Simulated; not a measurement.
# Pb: response to strain

Pb is deformed so: zz strain of +3 %. What stress and forces result, by LAPW, PAW and all-electron datasets made for the crystal?

Method: DFT PBE, scalar-relativistic.

**1. Starting point**

The structure is cubic, space group Fd-3m (No. 227). The conventional cell has a = 6.878 Å, b = 6.878 Å, c = 6.878 Å, α = 90.00°, β = 90.00°, γ = 90.00°. Pb (site symmetry -43m) is surrounded by 4 Pb at 2.98 Å.

Structure file:

```
CELL_PARAMETERS angstrom
0.00000 3.43900 3.43900
3.43900 0.00000 3.43900
3.43900 3.43900 0.00000
ATOMIC_POSITIONS crystal
Pb 0.00000 0.00000 0.00000
Pb 0.25000 0.25000 0.25000
```

Atoms are numbered in the order of the input: Pb1, Pb2.

**2. The deformed structure**

Space group Fd-3m before, I4_1/amd after.

**3. Full-potential LAPW**

input.yaml

```yaml
crystal:
  lattice:
    - [0.0, 3.4390000555, 3.5421700572]
    - [3.4390000555, 0.0, 3.5421700572]
    - [3.4390000555, 3.4390000555, 0.0]
  atoms:
    - { symbol: Pb, position: [0.0, 0.0, 0.0] }
    - { symbol: Pb, position: [0.25, 0.25, 0.25] }
kpoints:
  mp_grid: { grid: [8, 8, 8] }
  band_path:
    path:
      - [0.0, 0.0, 0.0]
      - [0.0, 0.5, 0.5]
      - [0.25, 0.75, 0.5]
      - [0.0, 0.5, 0.0]
      - [0.0, 0.0, 0.0]
      - [0.5, 0.5, 0.0]
      - [0.3678244886, 0.6321755114, 0.0]
      - [-0.3678244886, 0.3678244886, 0.0]
      - [0.0, 0.0, 0.0]
    npoints: 5
scf:
  occupations: { method: fermi_dirac, width: 0.05 }
hamiltonian:
  xc: pbe
  pseudopotentials: { kind: all_electron, lapw: { basis_error: 0.00025 } }
output:
  forces: true
  stress: true
  eigenvalues: true
```

Launch:

```sh
> dft run input.yaml --threads 1 --pin off --max-ram 3072MiB --backend cpu --events-out ev --progress --plain --runs-dir out
```

What it wrote (excerpt; [...] marks lines left out):

```text
LAPW: plane waves up to 8.267 Å⁻¹, error target 2.5e-4 eV per atom; small_component_spin mean_spin; Pb in spheres of 1.504 Å, 36 of its electrons in bands, Dirac shells []
[...]
Pseudopotentials: kind: all_electron
Pseudopotential: Pb, LAPW, valence charge 36, Koelling and Harmon's equation, gaussian nucleus
Functional definition: PBE
[...]
Crystal: 2 atoms, lattice volume = 83.785 Å³
Basis set: ecut = 260.3913772527869 eV, 805 PW (Γ), exchange–correlation at level 2
Bands: 44, of which v1, the nominal top of the filled ones, is band 36 counted from 1 (35 counted from 0)
Symmetry: 16 space group operations
Space group: I41/amd (ITA 141), of the structure as read, at distance tolerance 4.4e-5 Å
k-points: 59 of 512
[...]
SCF iter   1: F=—  HF=-1136132.677793 eV  |F-HF|=—  |Δ(HF+E_count)|=         —  Δρ=1.06e-2  dr2=1.40e-1  ethr=1.94e-4  ⟨swp⟩=2.9  Hψ=15948  notcnv=0
[...]
the basis was enlarged: its passes take 205.2 KiB over the memory plan, 1 of 1 planned eigensolver slots
[...]
SCF iter   7: F=-1136132.662802 eV  HF=-1136132.662802 eV  |F-HF|=3.96e-9  |Δ(HF+E_count)|=   1.42e-6  Δρ=2.51e-6  dr2=5.21e-9  ethr=4.76e-10  ⟨swp⟩=3.0  Hψ=7549  notcnv=0
[...]
NSCF: frozen V_eff on 41 k-points
SCF converged after 7 iterations
Free energy (F): -1136132.662802 eV
[...]
E sigma→0 (E₀):  -1136132.661065 eV
Entropy (-TS):   -0.003475 eV (-1.737 meV/atom)
Fermi energy:    10.171347 eV
[...]
--- Forces (eV/Å), atoms counted from 1 ---
  atom   1  Pb     0.00000000     0.00000000     0.00000000
  atom   2  Pb     0.00000000     0.00000000     0.00000000
[...]
--- Stress (GPa, compression-positive) ---
        1.438176       0.000000       0.000000
        0.000000       1.438176      -0.000000
        0.000000      -0.000000       1.177216
  P = ⅓ Tr σ = 1.3512 GPa (13.512 kbar)
--- Band table (eV; the first three rows and the last of 59) ---
[...]
```

Run time: 22 s. Hardware: 1 thread of Intel Xeon 6975P-C (Granite Rapids), shared host; peak memory 0.53 GiB.

In short: pressure 1.35 GPa; no gap.

**4. Frozen-core PAW**

input.yaml

```yaml
crystal:
  lattice:
    - [0.0, 3.4390000555, 3.5421700572]
    - [3.4390000555, 0.0, 3.5421700572]
    - [3.4390000555, 3.4390000555, 0.0]
  atoms:
    - { symbol: Pb, position: [0.0, 0.0, 0.0] }
    - { symbol: Pb, position: [0.25, 0.25, 0.25] }
kpoints:
  mp_grid: { grid: [8, 8, 8] }
scf:
  occupations: { method: fermi_dirac, width: 0.05 }
hamiltonian:
  xc: pbe
  pseudopotentials: { kind: paw }
output:
  forces: true
  stress: true
  eigenvalues: true
  efg: { contact_densities: true }
```

Launch:

```sh
> dft run input.yaml --threads 1 --pin off --max-ram 3072MiB --backend cpu --events-out ev --progress --plain --runs-dir out
```

What it wrote (excerpt; [...] marks lines left out):

```text
Pb: output.efg is read without spin–orbit coupling, which moves field gradients at and beside such atoms by some per cent and up to a factor of two; PAW files take it under magnetization.noncollinear and magnetization.spin_orbit
[...]
Pseudopotentials: kind: paw
Pseudopotential: Pb, paw, valence charge 14, recommended cutoff 420 eV (normal)
[... 1 set-up line as earlier in the session ...]
[...]
Crystal: 2 atoms, lattice volume = 83.785 Å³
Basis set: ecut = 420 eV, 1655 PW (Γ), exchange–correlation on 72×72×72 points (8 copies of the dense FFT grid, shifted against one another)
Bands: 18, of which v1, the nominal top of the filled ones, is band 14 counted from 1 (13 counted from 0)
[... 2 set-up lines as earlier in the session ...]
k-points: 59 of 512
[...]
  atom   1  Pb     0.00000000     0.00000000     0.00000000
  atom   2  Pb     0.00000000     0.00000000     0.00000000
[...]
--- Stress (GPa, compression-positive) ---
        1.429827       0.000000       0.000000
        0.000000       1.429827       0.000000
        0.000000       0.000000       1.168115
  P = ⅓ Tr σ = 1.3426 GPa (13.426 kbar)
--- PAW observables at the nuclei: V_zz in 10²¹ V/m², potentials from the cell's mean, atoms counted from 1 ---
  atom   1  Pb V_zz =    -2.686555   η = 0.0000   by run symmetry: allowed
            electrostatic potential = -17476.637109 V   contact ρ = 16532243.483344 e/Å³
  atom   2  Pb V_zz =    -2.686555   η = 0.0000   by run symmetry: allowed
            electrostatic potential = -17476.637109 V   contact ρ = 16532243.483344 e/Å³
--- Band table (eV; the first three rows and the last of 59) ---
  k-point 0: bands = ["-10.4186", "-10.4186", "-10.4037", "-10.3454", "-10.3390", "-9.9579", "-9.9362", "-9.9362", "-9.9311", "-9.9181", "-4.2233", "2.6703", "6.9942", "7.1825", "7.1825", "9.0814", "9.0814", "9.2070"]
[...]
```

It took 3.4 s on 1 thread of Intel Xeon 6975P-C (Granite Rapids), shared host; peak memory 0.46 GiB.

This run gives: pressure 1.34 GPa; no gap; Vzz Pb1 -2.69 (η = 0.00) (10²¹ V/m²).

**5. All-electron PAW on datasets made for the crystal**

Changes to input.yaml since step 4:

```diff
@@ -14,3 +14,3 @@
   xc: pbe
-  pseudopotentials: { kind: paw }
+  pseudopotentials: { kind: all_electron, datasets: crystal }
 output:
```

Launch:

```sh
> dft run input.yaml --threads 1 --pin off --max-ram 3072MiB --backend cpu --events-out ev --progress --plain --runs-dir out
```

What it wrote (excerpt; [...] marks lines left out):

```text
[...]
band count auto-derived: 19 (N_el = 28.0; filled up to band 14; 18 by the electrons, moments and atoms)
Pb: output.efg is read without spin–orbit coupling, which moves field gradients at and beside such atoms by some per cent and up to a factor of two; PAW files take it under magnetization.noncollinear and magnetization.spin_orbit
[...]
[... 1 set-up line as earlier in the session ...]
Pseudopotential: Pb, paw, valence charge 14, recommended cutoff 240 eV (normal), Koelling and Harmon's equation, gaussian nucleus
[... 1 set-up line as earlier in the session ...]
[...]
Crystal: 2 atoms, lattice volume = 83.785 Å³
Basis set: ecut = 240 eV, 717 PW (Γ), exchange–correlation on 50×50×50 points (8 copies of the dense FFT grid, shifted against one another)
Bands: 19, of which v1, the nominal top of the filled ones, is band 14 counted from 1 (13 counted from 0)
[... 1 set-up line as earlier in the session ...]
[...]
  atom   1  Pb    -0.00000000     0.00000000     0.00000000
  atom   2  Pb     0.00000000    -0.00000000     0.00000000
[...]
--- Stress (GPa, compression-positive) ---
        1.438098       0.000000       0.000000
        0.000000       1.438098       0.000000
        0.000000       0.000000       1.177201
  P = ⅓ Tr σ = 1.3511 GPa (13.511 kbar)
--- PAW observables at the nuclei: V_zz in 10²¹ V/m², potentials from the cell's mean, atoms counted from 1 ---
  atom   1  Pb V_zz =    -2.722221   η = 0.0000   by run symmetry: allowed
            electrostatic potential = -17476.606533 V   contact ρ = 16521082.859569 e/Å³
  atom   2  Pb V_zz =    -2.722221   η = 0.0000   by run symmetry: allowed
            electrostatic potential = -17476.606533 V   contact ρ = 16521082.859569 e/Å³
--- Band table (eV; the first three rows and the last of 59) ---
  k-point 0: bands = ["-7.0118", "-7.0118", "-6.9964", "-6.9386", "-6.9316", "-6.5507", "-6.5294", "-6.5294", "-6.5238", "-6.5114", "-0.8164", "6.0764", "10.4015", "10.5899", "10.5899", "12.4889", "12.4889"]
[...]
```

Wall time 4.9 s (1 thread of Intel Xeon 6975P-C (Granite Rapids), shared host); peak memory 0.44 GiB.

Read from it: pressure 1.35 GPa; no gap; Vzz Pb1 -2.72 (η = 0.00) (10²¹ V/m²).

**6. Stress and forces compared**

Stress (GPa, compression positive):

```csv
method,xx,yy,zz,yz,xz,xy
LAPW,1.44,1.44,1.18,0.00,0.00,0.00
PAW,1.43,1.43,1.17,0.00,0.00,0.00
crystal datasets,1.44,1.44,1.18,0.00,0.00,0.00
```

| method | pressure (GPa) | Vzz Pb1 (10²¹ V/m²) | SCF cycles, all passes |
| --- | --- | --- | --- |
| LAPW | 1.35 | – | 7 |
| PAW | 1.34 | -2.69 | 7 |
| crystal datasets | 1.35 | -2.72 | 9 |

**7. What came out**

| quantity | value |
| --- | --- |
| pressure | LAPW 1.35, PAW 1.34, crystal datasets 1.35 GPa |
| largest shear or deviatoric stress (LAPW) | 0.17 GPa |

In words: The largest part of the stress beyond the pressure is 0.17 GPa in size, in the zz component; the atoms are carried along and not relaxed. No run of the undeformed cell stands beside it, so the pressure holds what the given cell had before the change. PAW: stress within 0.01 GPa of LAPW. Crystal datasets: stress within 0.01 GPa of LAPW. Spin-orbit coupling is left out, though the cell holds Pb; in elements this heavy it can shift bands and gaps by tenths of an eV.
